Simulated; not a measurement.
I need an average intercalation voltage of Li2RhN2 and its Li-free host. Use the DFT code, driven from Python. Settings (first run): PBE, PAW, cutoff 460 eV, 6×6×4 k-points, Fermi-Dirac smearing of 0.05 eV.

Contents of `li2rhn2_li2rhn2.cif`:
```cif
data_Li2RhN2
_cell_length_a 3.221463
_cell_length_b 3.221463
_cell_length_c 5.075966
_cell_angle_alpha 90.00000
_cell_angle_beta 90.00000
_cell_angle_gamma 120.00000
_symmetry_space_group_name_H-M 'P 1'
_symmetry_Int_Tables_number 1
loop_
_symmetry_equiv_pos_as_xyz
'x, y, z'
loop_
_atom_site_label
_atom_site_type_symbol
_atom_site_fract_x
_atom_site_fract_y
_atom_site_fract_z
Li1 Li    0.666667    0.333333    0.354490
Li2 Li    0.333333    0.666667    0.645510
Rh3 Rh    0.000000    0.000000    0.000000
N4 N    0.666667    0.333333    0.790692
N5 N    0.333333    0.666667    0.209308
```

Input file `li2rhn2_li.extxyz`:
```text
1
Lattice="-1.75465 1.75465 1.75465 1.75465 -1.75465 1.75465 1.75465 1.75465 -1.75465" Properties=species:S:1:pos:R:3 pbc="T T T"
Li    0.00000000    0.00000000    0.00000000
```

`voltage_li2rhn2.py`:
```python
"""Removing Li from Li2RhN2: voltage and change of volume, after relaxing cells and atoms."""

from collections import Counter
import logging
import sys
import warnings

import dft as az
from ase.data import atomic_masses, atomic_numbers
from ase.io import read
import numpy as np

logging.basicConfig(stream=sys.stdout, format="[%(levelname)s] %(message)s")
logger = logging.getLogger("li2rhn2")
logger.setLevel(logging.INFO)


def ground_state(name, crystal):
    calc = (
        crystal.calculation()
        .functional("pbe")
        .scf(lower_state_search="light")
        .mixing("anderson", beta=0.7)
        .accuracy("low")
        .basis(460)
        .kpoints(spacing=0.39)
        .occupations("fermi_dirac", width=0.05)
        .band_table()
    )
    calc = calc.relax(force_tolerance=0.02, cell=True)
    return calc.run(threads=1)

def relaxed_twice(name, crystal):
    # the second pass draws mesh and plane waves anew for the relaxed cell
    first = ground_state(name, crystal)
    again = az.Crystal(lattice=az.Lattice.of(first.lattice.cell_ang))
    for site in first.report["lattice"]["sites"]:
        again = again.atom(site["symbol"], site["position_frac"])
    return ground_state(name, again)


def counts(outcome):
    return Counter(site.symbol for site in outcome.lattice.sites)


def gap_ev(outcome):
    # nan where the run reports no band edges: a metal, overlapping bands, or a gap that is small against the smearing
    edges = outcome.report.get("band_edges_ev")
    return edges[1] - edges[0] if edges else float("nan")

warnings.simplefilter("ignore", az.DeckWarning)

phases = {}
atoms = read("li2rhn2_li2rhn2.cif")
li2rhn2 = az.Crystal.from_ase(atoms)
phases["Li2RhN2"] = li2rhn2
li = az.Crystal.from_extxyz("li2rhn2_li.extxyz")
phases["Li"] = li
# empty the sites of the mobile ion
host = phases["Li2RhN2"].resolved()
for site in phases["Li2RhN2"].resolved().sites:
    if site.symbol == "Li":
        host = host.vacancy("Li", at=site.position)
phases["RhN2"] = host.resolved()

done = {}
for name, crystal in phases.items():
    done[name] = relaxed_twice(name, crystal)
    logger.info(f"{name}: {done[name].report['energy_sigma0_ev']:.4f} eV, {len(done[name].lattice.sites)} atoms")

full, empty, metal = done["Li2RhN2"], done["RhN2"], done["Li"]
n = counts(full)["Li"]
reaction = full.report["energy_sigma0_ev"] - empty.report["energy_sigma0_ev"] - n * metal.report["energy_sigma0_ev"] / len(metal.lattice.sites)
voltage = -reaction / n
v_full, v_empty = (abs(np.linalg.det(o.lattice.cell_ang)) for o in (full, empty))
logger.info(f"average voltage {voltage:.3f} V for {n} Li per cell")
logger.info(f"cell volume {v_empty:.2f} -> {v_full:.2f} A^3 on insertion ({100 * (v_full / v_empty - 1):+.1f} %)")
print("gaps on the mesh (eV): full", round(gap_ev(full), 2), "empty", round(gap_ev(empty), 2))
mass = sum(k * atomic_masses[atomic_numbers[e]] for e, k in counts(full).items())
capacity = 26801 * 1 * n / mass
logger.info(f"capacity {capacity:.0f} mAh/g of the full compound, energy {capacity * voltage:.0f} Wh/kg")
```

Running `python voltage_li2rhn2.py` prints:
```text
[INFO] Li2RhN2: -7580.5671 eV, 5 atoms
[INFO] Li: -204.6879 eV, 1 atoms
[INFO] RhN2: -7166.4887 eV, 3 atoms
[INFO] average voltage 2.351 V for 2 Li per cell
[INFO] cell volume 35.85 -> 45.09 A^3 on insertion (+25.8 %)
gaps on the mesh (eV): full nan empty nan
[INFO] capacity 370 mAh/g of the full compound, energy 870 Wh/kg
```

The average voltage against Li metal is 2.351 V for 2 Li a cell, and insertion changes the volume by +25.8 %.

What to keep in mind:
- The settings weren't tested for convergence.
- The run is spin-unpolarised.
- For the metals among these phases the mesh is modest: differences between phases can be off by up to 40 meV an atom.
- The cells come from databases of deposited and of computed structures, and not all need be stable phases.
- Gaps and levels are Kohn-Sham values on a finite set of k-points, without spin-orbit coupling.
- The emptied host keeps the framework's symmetry and may not be a stable phase; the voltage is an average over full removal at zero temperature. Mesh, spin state and self-interaction can shift such a voltage by tenths of a volt. It is a formal energy of removing every such ion; where the cations can't give all the electrons, the anions are oxidised, and no electrode works so.
- Hardware and time: 51 s on 1 thread of Intel(R) Xeon(R) Platinum 8488C (Sapphire Rapids) (shared host), peak memory 0.5 GiB.
